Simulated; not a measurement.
# BeNa− (triplet): correlated methods under varied settings at distance Be1–Na2 = 7.528 Å, part 2 of 2

Gaussian basis; the settings change from run to run. Earlier steps stand in the parts before.

## 5. CCSD on UHF/6-31++G**

in.yaml

```yaml
crystal:
  periodic: [false, false, false]
  atoms:
    - {symbol: Be, position_ang: [0.000000, 0.000000, 0.000000]}
    - {symbol: Na, position_ang: [0.000000, 0.000000, 7.528000]}
basis:
  gaussian: {orbitals: "6-31++G**"}
total_charge: -1
magnetization: {spin_polarized: true, initial_magnetization: 2}
correlation: {method: ccsd, electrons: all}
```

On the command line:

```console
dft run in.yaml --threads 1 --pin off --events-out ev --progress --plain --max-ram 2393MiB
```

What it wrote:

```text
Functional definition: HF
  name "HF"
  cite "Fock, Z. Phys. 61, 126 (1930) doi:10.1007/BF01340294"
  parent pbe
  exchange = exact_x
  correlation = 0
349 factors; integrals over basis functions are off by at most 3.8e-4 eV
mean field evaluation 1: about -4798.3082 eV, gradient 6.2e0 eV
mean field evaluation 2: about -4798.3127 eV, gradient 6.2e0 eV
mean field evaluation 4: about -4800.0208 eV, gradient 8.8e-1 eV
mean field evaluation 8: about -4800.0854 eV, gradient 1.6e-1 eV
mean field evaluation 16: about -4800.1005 eV, gradient 5.0e-2 eV
mean field evaluation 32: about -4800.1004 eV, gradient 4.3e-1 eV
mean field evaluation 64: about -4800.1165 eV, gradient 2.2e-2 eV
mean field evaluation 96: about -4800.1283 eV, gradient 1.3e-2 eV
mean field evaluation 128: about -4800.1277 eV, gradient 2.1e-2 eV
mean field evaluation 160: about -4800.1300 eV, gradient 6.8e-2 eV
mean field evaluation 192: about -4800.1276 eV, gradient 1.7e-3 eV
mean field evaluation 224: about -4800.1005 eV, gradient 5.0e-2 eV
mean field evaluation 256: about -4800.0979 eV, gradient 1.3e-2 eV
mean field evaluation 288: about -4800.1283 eV, gradient 1.7e-2 eV
mean field evaluation 320: about -4800.1283 eV, gradient 1.7e-2 eV
mean field evaluation 352: about -4800.1144 eV, gradient 2.9e-2 eV
mean field evaluation 384: about -4800.1278 eV, gradient 2.2e-2 eV
mean field evaluation 416: about -4800.1104 eV, gradient 4.9e-1 eV
mean field evaluation 448: about -4800.1140 eV, gradient 7.6e-7 eV
mean field evaluation 480: about -4799.7044 eV, gradient 5.3e-1 eV
mean field evaluation 512: about -4800.1263 eV, gradient 6.0e-5 eV
mean field evaluation 544: about -4799.5141 eV, gradient 1.8e0 eV
mean field evaluation 576: about -4800.1282 eV, gradient 1.4e-2 eV
mean field evaluation 608: about -4800.1142 eV, gradient 4.2e-1 eV
mean field evaluation 640: about -4800.0213 eV, gradient 1.5e0 eV
mean field evaluation 672: about -4800.1226 eV, gradient 1.7e-1 eV
mean field evaluation 704: about -4800.0130 eV, gradient 1.4e0 eV
mean field evaluation 736: about -4800.1286 eV, gradient 1.4e-2 eV
mean field evaluation 768: about -4800.1274 eV, gradient 5.1e-2 eV
mean field evaluation 800: about -4800.1109 eV, gradient 2.6e-1 eV
mean field evaluation 832: about -4800.1276 eV, gradient 1.0e-1 eV
mean field evaluation 864: about -4800.1282 eV, gradient 1.4e-2 eV
mean field evaluation 896: about -4800.1278 eV, gradient 2.0e-2 eV
mean field evaluation 928: about -4800.1273 eV, gradient 1.4e-6 eV
mean field evaluation 960: about -4800.1276 eV, gradient 1.5e-4 eV
mean field evaluation 992: about -4800.1287 eV, gradient 1.7e-6 eV
mean field evaluation 1024: about -4800.1276 eV, gradient 1.2e-4 eV
mean field evaluation 1056: about -4799.8457 eV, gradient 1.5e-1 eV
mean field evaluation 1088: about -4799.8416 eV, gradient 2.4e-2 eV
mean field evaluation 1120: about -4800.1147 eV, gradient 1.1e-2 eV
mean field evaluation 1152: about -4799.6664 eV, gradient 2.2e-4 eV
mean field evaluation 1184: about -4799.6632 eV, gradient 6.8e-2 eV
mean field evaluation 1216: about -4798.2793 eV, gradient 9.6e-2 eV
mean field evaluation 1248: about -4798.2880 eV, gradient 6.6e-3 eV
mean field evaluation 1280: about -4798.2825 eV, gradient 1.3e-2 eV
mean field evaluation 1312: about -4798.2738 eV, gradient 3.1e-1 eV
mean field evaluation 1344: about -4797.9333 eV, gradient 4.9e-2 eV
mean field evaluation 1376: about -4798.0135 eV, gradient 1.1e0 eV
mean field evaluation 1408: about -4797.7685 eV, gradient 1.9e-1 eV
mean field evaluation 1440: about -4797.7790 eV, gradient 1.3e-2 eV
mean field evaluation 1472: about -4797.7322 eV, gradient 3.8e-2 eV
mean field evaluation 1504: about -4797.6895 eV, gradient 6.5e-1 eV
mean field evaluation 1536: about -4797.5875 eV, gradient 7.5e-1 eV
mean field evaluation 1568: about -4796.9350 eV, gradient 1.2e0 eV
mean field evaluation 1600: about -4800.1189 eV, gradient 3.4e-3 eV
mean field evaluation 1632: about -4800.0204 eV, gradient 2.8e-1 eV
mean field evaluation 1664: about -4800.0910 eV, gradient 4.1e-1 eV
mean field evaluation 1696: about -4799.1704 eV, gradient 1.7e-3 eV
mean field evaluation 1728: about -4798.5510 eV, gradient 2.0e0 eV
mean field evaluation 1760: about -4797.8948 eV, gradient 3.5e-1 eV
mean field evaluation 1792: about -4797.9160 eV, gradient 4.9e-2 eV
mean field evaluation 1824: about -4798.2671 eV, gradient 2.2e-2 eV
mean field evaluation 1856: about -4797.7338 eV, gradient 1.7e-1 eV
mean field evaluation 1888: about -4797.7321 eV, gradient 1.6e-1 eV
mean field evaluation 1920: about -4798.2235 eV, gradient 3.2e-1 eV
mean field evaluation 1952: about -4797.9102 eV, gradient 1.4e-1 eV
mean field evaluation 1984: about -4797.9121 eV, gradient 2.2e-1 eV
mean field evaluation 2016: about -4798.2782 eV, gradient 4.6e-3 eV
mean field evaluation 2048: about -4798.2421 eV, gradient 3.3e-1 eV
mean field evaluation 2080: about -4797.9125 eV, gradient 1.5e-1 eV
mean field evaluation 2112: about -4797.9162 eV, gradient 4.8e-2 eV
mean field evaluation 2144: about -4798.2671 eV, gradient 5.5e-4 eV
mean field evaluation 2176: about -4797.9245 eV, gradient 1.3e-1 eV
mean field evaluation 2208: about -4800.1263 eV, gradient 6.4e-3 eV
mean field evaluation 2240: about -4799.6239 eV, gradient 9.2e-1 eV
mean field evaluation 2272: about -4799.6343 eV, gradient 3.4e-1 eV
mean field evaluation 2304: about -4798.2815 eV, gradient 1.1e-2 eV
mean field evaluation 2336: about -4798.2849 eV, gradient 7.5e-2 eV
mean field evaluation 2368: about -4798.1216 eV, gradient 1.4e0 eV
mean field evaluation 2400: about -4797.6446 eV, gradient 2.8e-1 eV
mean field evaluation 2432: about -4797.7869 eV, gradient 5.8e-1 eV
mean field evaluation 2464: about -4796.6237 eV, gradient 9.1e-1 eV
mean field evaluation 2496: about -4797.6386 eV, gradient 6.7e-2 eV
mean field evaluation 2528: about -4797.6866 eV, gradient 4.6e-1 eV
mean field evaluation 2560: about -4797.3660 eV, gradient 5.5e-2 eV
mean field evaluation 2592: about -4799.8340 eV, gradient 1.3e-1 eV
mean field evaluation 2624: about -4799.6623 eV, gradient 2.9e-2 eV
mean field evaluation 2656: about -4799.6664 eV, gradient 6.6e-3 eV
mean field evaluation 2688: about -4799.6586 eV, gradient 1.1e-2 eV
mean field evaluation 2720: about -4798.2443 eV, gradient 8.8e-1 eV
mean field evaluation 2752: about -4798.2672 eV, gradient 3.9e-3 eV
mean field evaluation 2784: about -4798.2313 eV, gradient 7.3e-1 eV
mean field evaluation 2816: about -4797.9126 eV, gradient 7.5e-2 eV
mean field evaluation 2848: about -4797.9126 eV, gradient 2.0e-1 eV
mean field evaluation 2880: about -4798.7171 eV, gradient 7.5e-1 eV
mean field evaluation 2912: about -4798.6406 eV, gradient 1.9e-1 eV
mean field evaluation 2944: about -4798.6602 eV, gradient 8.5e-2 eV
mean field evaluation 2976: about -4797.6383 eV, gradient 2.4e-1 eV
mean field evaluation 3008: about -4797.6814 eV, gradient 3.0e-1 eV
mean field evaluation 3040: about -4797.7040 eV, gradient 1.4e0 eV
mean field evaluation 3072: about -4797.7337 eV, gradient 2.1e-1 eV
mean field evaluation 3104: about -4797.7725 eV, gradient 5.5e-1 eV
mean field evaluation 3136: about -4798.3034 eV, gradient 1.1e0 eV
mean field evaluation 3168: about -4800.1144 eV, gradient 5.4e-4 eV
mean field evaluation 3200: about -4798.2821 eV, gradient 1.8e-4 eV
mean field evaluation 3232: about -4797.6359 eV, gradient 2.6e-4 eV
mean field -4800.12867210 eV, -176.4014750555 hartree, gradient 1.7e-6 eV, S^2 2.134561; 60 other end points of the search recorded, 0 dependent functions left out
determinant -4800.12867210 eV, -176.4014750555 hartree, with singles and doubles -4801.62284965 eV, -176.4563850677 hartree
determinant -4800.12762638 eV, -176.4014366262 hartree, with singles and doubles -4801.62478027 eV, -176.4564560169 hartree
determinant -4800.12730444 eV, -176.4014247948 hartree, with singles and doubles -4801.62521426 eV, -176.4564719657 hartree
determinant -4800.12630257 eV, -176.4013879768 hartree, with singles and doubles -4801.62597809 eV, -176.4565000358 hartree
determinant -4800.11441317 eV, -176.4009510494 hartree, with singles and doubles -4801.59350160 eV, -176.4553065469 hartree
determinant -4800.11399335 eV, -176.4009356214 hartree, with singles and doubles -4801.59596359 eV, -176.4553970234 hartree
determinant -4800.09774244 eV, -176.4003384116 hartree, with singles and doubles -4801.60895331 eV, -176.4558743865 hartree
determinant -4800.09773287 eV, -176.4003380598 hartree, with singles and doubles -4801.61092707 eV, -176.4559469212 hartree
determinant -4799.84412724 eV, -176.3910182248 hartree, with singles and doubles -4801.35851564 eV, -176.4466709720 hartree
determinant -4799.82806143 eV, -176.3904278172 hartree, with singles and doubles -4801.31571666 eV, -176.4450981386 hartree
determinant -4799.66637349 eV, -176.3844858951 hartree, with singles and doubles -4801.04442311 eV, -176.4351282843 hartree
determinant -4799.65864151 eV, -176.3842017501 hartree, with singles and doubles -4801.04498044 eV, -176.4351487659 hartree
determinant -4799.17035363 eV, -176.3662575015 hartree, with singles and doubles -4800.59566868 eV, -176.4186368635 hartree
determinant -4798.70923143 eV, -176.3493115730 hartree, with singles and doubles -4799.45218278 eV, -176.3766145318 hartree
determinant -4798.31146049 eV, -176.3346937607 hartree, with singles and doubles -4798.71665023 eV, -176.3495842092 hartree
determinant -4798.29612685 eV, -176.3341302599 hartree, with singles and doubles -4798.67286870 eV, -176.3479752676 hartree
determinant -4798.29589867 eV, -176.3341218745 hartree, with singles and doubles -4798.69160235 eV, -176.3486637164 hartree
determinant -4798.28802620 eV, -176.3338325664 hartree, with singles and doubles -4799.70685655 eV, -176.3859736202 hartree
determinant -4798.28800435 eV, -176.3338317636 hartree, with singles and doubles -4799.72739472 eV, -176.3867283839 hartree
determinant -4798.28613341 eV, -176.3337630076 hartree, with singles and doubles -4799.72347386 eV, -176.3865842951 hartree
determinant -4798.28211757 eV, -176.3336154282 hartree, with singles and doubles -4799.68316568 eV, -176.3851029968 hartree
determinant -4798.28170425 eV, -176.3336002392 hartree, with singles and doubles -4799.68615906 eV, -176.3852130012 hartree
determinant -4798.28156892 eV, -176.3335952657 hartree, with singles and doubles -4799.68800293 eV, -176.3852807624 hartree
determinant -4798.27815106 eV, -176.3334696616 hartree, with singles and doubles -4799.73032219 eV, -176.3868359664 hartree
determinant -4798.26705039 eV, -176.3330617197 hartree, with singles and doubles -4799.70871672 eV, -176.3860419802 hartree
determinant -4797.94420478 eV, -176.3211973624 hartree, with singles and doubles -4799.29337044 eV, -176.3707782857 hartree
determinant -4797.94103232 eV, -176.3210807767 hartree, with singles and doubles -4799.23294382 eV, -176.3685576485 hartree
determinant -4797.92666905 eV, -176.3205529362 hartree, with singles and doubles -4799.33027698 eV, -176.3721345761 hartree
determinant -4797.78022098 eV, -176.3151710688 hartree, with no singles and doubles
determinant -4797.77863232 eV, -176.3151126864 hartree, with no singles and doubles
determinant -4797.77838143 eV, -176.3151034667 hartree, with no singles and doubles
determinant -4797.72567598 eV, -176.3131665770 hartree, with singles and doubles -4798.26491380 eV, -176.3329832014 hartree
determinant -4797.72140756 eV, -176.3130097153 hartree, with no singles and doubles
determinant -4797.68287792 eV, -176.3115937774 hartree, with no singles and doubles
determinant -4797.66809748 eV, -176.3110506061 hartree, with no singles and doubles
determinant -4797.63774446 eV, -176.3099351532 hartree, with singles and doubles -4798.26301851 eV, -176.3329135509 hartree
determinant -4797.63592136 eV, -176.3098681554 hartree, with no singles and doubles
determinant -4797.36421097 eV, -176.2998829829 hartree, with singles and doubles -4797.79317289 eV, -176.3156470426 hartree
determinant -4800.12867210 eV, -176.4014750555 hartree, with singles and doubles -4801.56798572 eV, -176.4543688555 hartree
determinant -4800.12762638 eV, -176.4014366262 hartree, with singles and doubles -4801.56765673 eV, -176.4543567654 hartree
determinant -4800.12730444 eV, -176.4014247948 hartree, with singles and doubles -4801.56790032 eV, -176.4543657173 hartree
determinant -4800.12630257 eV, -176.4013879768 hartree, with singles and doubles -4801.56810097 eV, -176.4543730910 hartree
determinant -4800.11441317 eV, -176.4009510494 hartree, with singles and doubles -4801.55459118 eV, -176.4538766153 hartree
determinant -4800.11399335 eV, -176.4009356214 hartree, with singles and doubles -4801.55471327 eV, -176.4538811020 hartree
determinant -4800.09774244 eV, -176.4003384116 hartree, with singles and doubles -4801.55688728 eV, -176.4539609954 hartree
determinant -4800.09773287 eV, -176.4003380598 hartree, with singles and doubles -4801.55681886 eV, -176.4539584808 hartree
determinant -4799.84412724 eV, -176.3910182248 hartree, with singles and doubles -4801.30544239 eV, -176.4447205662 hartree
determinant -4800.12867210 eV, -176.4014750555 hartree, with singles and doubles -4801.56636553 eV, -176.4543093146 hartree
determinant -4800.12762638 eV, -176.4014366262 hartree, with singles and doubles -4801.56605907 eV, -176.4542980525 hartree
determinant -4800.12730444 eV, -176.4014247948 hartree, with singles and doubles -4801.56638441 eV, -176.4543100085 hartree
determinant -4800.12630257 eV, -176.4013879768 hartree, with singles and doubles -4801.56638978 eV, -176.4543102058 hartree
determinant -4800.11441317 eV, -176.4009510494 hartree, with singles and doubles -4801.55371311 eV, -176.4538443469 hartree
determinant -4800.11399335 eV, -176.4009356214 hartree, with singles and doubles -4801.55382847 eV, -176.4538485863 hartree
determinant -4800.09774244 eV, -176.4003384116 hartree, with singles and doubles -4801.55393488 eV, -176.4538524966 hartree
determinant -4800.09773287 eV, -176.4003380598 hartree, with singles and doubles -4801.55399132 eV, -176.4538545707 hartree
determinant -4799.84412724 eV, -176.3910182248 hartree, with singles and doubles -4801.31425221 eV, -176.4450443210 hartree
determinant -4799.82806143 eV, -176.3904278172 hartree, with singles and doubles -4801.31460872 eV, -176.4450574224 hartree
determinant -4799.66637349 eV, -176.3844858951 hartree, with singles and doubles -4801.06637396 eV, -176.4359349634 hartree
determinant -4799.65864151 eV, -176.3842017501 hartree, with singles and doubles -4801.05080619 eV, -176.4353628582 hartree
reference -4800.09773287 eV, -176.4003380598 hartree; 9, 7 occupied and 33, 35 virtual orbitals, 349 factors
second order -0.86441653 eV of doubles, -0.00000000 eV of singles
cycle   1  -1.45625486 eV  change    3.6e-6 eV  update   3.9e-6
Total energy: -4801.55398772 eV, -176.4538544387 hartree
```

Run time: 58 s. Hardware: 1 thread of Arm Neoverse V1, shared host.

From the report: ⟨S²⟩ of the determinant 2.035 (pure triplet: 2.00); correlation -1.4563 eV; T1 0.039; largest double amplitude 0.11.

## 6. All runs side by side

| level | correlated | functions | energy (eV) | time |
| --- | --- | --- | --- | --- |
| BCCD on UHF/STO-3G (beside a point charge) | valence | 14 | -4728.1631 | 1 s |
| CCSDT(Q)/B on ROHF/def2-mTZVP | outside noble gas | 25 | -4800.7912 | 4.6 s |
| CCSDT(Q) on ROHF/pcseg-2 | outside noble gas | 34 | -4800.9731 | 17 s |
| CCSD on UHF/6-31++G** | all | 42 | -4801.5540 | 58 s |

## 7. What came out

This closing draws on all 2 parts.

| quantity | value |
| --- | --- |
| runs | 4 |
| quickest | BCCD on UHF/STO-3G (beside a point charge), 1 s |
| slowest | CCSD on UHF/6-31++G**, 58 s |

**Reading.** Total energies in different bases, with other cores or another treatment of relativity can't be set against each other. CCSD on UHF/6-31++G** took 56 times as long as BCCD on UHF/STO-3G (beside a point charge); the jobs differ in more than the method.
